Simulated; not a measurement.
Something may be wrong with this calculation of CuSn (Sorosite).

File input.yaml:

```yaml
crystal:
  lattice:
    - [4.19, 0.0, 0.0]
    - [-2.095, 3.6286464419, 0.0]
    - [0.0, 0.0, 5.086]
  atoms:
    - { symbol: Sn, position: [0.6666666667, 0.3333333333, 0.75] }
    - { symbol: Sn, position: [0.3333333333, 0.6666666667, 0.25] }
    - { symbol: Cu, position: [0.0, 0.0, 0.5] }
    - { symbol: Cu, position: [0.0, 0.0, 0.0] }
hamiltonian:
  xc: pbesol
  pseudopotentials: { kind: paw }
kpoints:
  mp_grid: { grid: [7, 7, 5] }
scf:
  occupations: { method: fermi_dirac, width: 0.05 }
  max_iter: 60
output:
  forces: true
  stress: true
  eigenvalues: true
relax:
  f_tol: 0.01
  max_steps: 2
  cell: { stress_tol: 0.05 }
```

Potentials or basis: built-in PAW.

The run is started by

```bash
$ dft run input.yaml --threads 2 --pin off --max-ram 5632MiB --backend cpu --events-out ev --progress --plain --runs-dir out
```

Output:

```text
[... 92 lines left out ...]
  k-point 1: bands = ["-99.1774", "-99.1726", "-56.7163", "-56.7163", "-56.7112", "-56.7112", "-56.6940", "-56.6372", "-7.5620", "-7.5620", "-7.5194", "-7.5020", "-7.5020", "-7.4795", "-7.4795", "-7.4724", "-7.4361", "-7.4361", "2.6906", "6.2705", "9.4512", "9.4512", "9.4844", "9.8627", "10.0219", "10.0219", "10.2896", "10.2896", "10.7745", "10.7745", "12.8886", "15.3423", "15.3423", "16.3861", "16.3861", "17.7854", "18.1593", "19.0470", "20.4825", "20.4825"]
  k-point 2: bands = ["-99.1759", "-99.1741", "-56.7147", "-56.7147", "-56.7128", "-56.7128", "-56.6765", "-56.6548", "-7.5535", "-7.5535", "-7.5312", "-7.5312", "-7.5035", "-7.4855", "-7.4564", "-7.4564", "-7.4391", "-7.4391", "3.4285", "4.6390", "9.7096", "9.7096", "9.8420", "10.0394", "10.0394", "10.1879", "10.2091", "10.2091", "10.4772", "10.4772", "14.6663", "15.9732", "15.9732", "16.3961", "16.3961", "16.8728", "18.5689", "18.7233", "19.5598", "19.5598"]
  k-point 23: bands = ["-99.1759", "-99.1741", "-56.7148", "-56.7148", "-56.7129", "-56.7129", "-56.6765", "-56.6548", "-7.5434", "-7.5366", "-7.5320", "-7.4913", "-7.4874", "-7.4741", "-7.4687", "-7.4627", "-7.4500", "-7.4478", "5.9399", "6.3489", "8.5224", "8.8146", "9.1956", "9.7851", "10.0232", "10.2043", "10.2183", "10.3692", "10.4061", "10.5083", "10.9565", "11.1827", "11.5510", "11.9283", "18.2969", "19.3119", "20.8310", "21.1254", "21.8023", "21.8925"]
End of that report.
this run last wrote the structure of step 2 to <dir>
Error: variable-cell relaxation did not converge after 2 steps: max|allowed force component| = 6.94e-18 eV/Å (threshold 1.0e-2), largest principal stress residual = 2.09e0 GPa on the free part of the cell (threshold 5.0e-2). Raise `relax.max_steps` over both its present limit and 2, loosen the thresholds, or start from a cell closer to the target (`relax.cell.p_target` or `relax.cell.sigma_target`). Where this run's directory can be resumed (`checkpoint.write`), a resume goes on for up to `relax.max_steps` more
```

Task: Diagnose the run.

Result: The run did not converge. The input holds a flaw that was put in on purpose: too few relaxation steps.

Time and hardware: of two timed runs behind this (inputs of 4 atoms; 1 unconverged or failed), the shorter lasted 5.8 s of wall time and the longer 14 s, on 2 threads of Arm Neoverse V2. The hosts were shared, and the program was a development build.
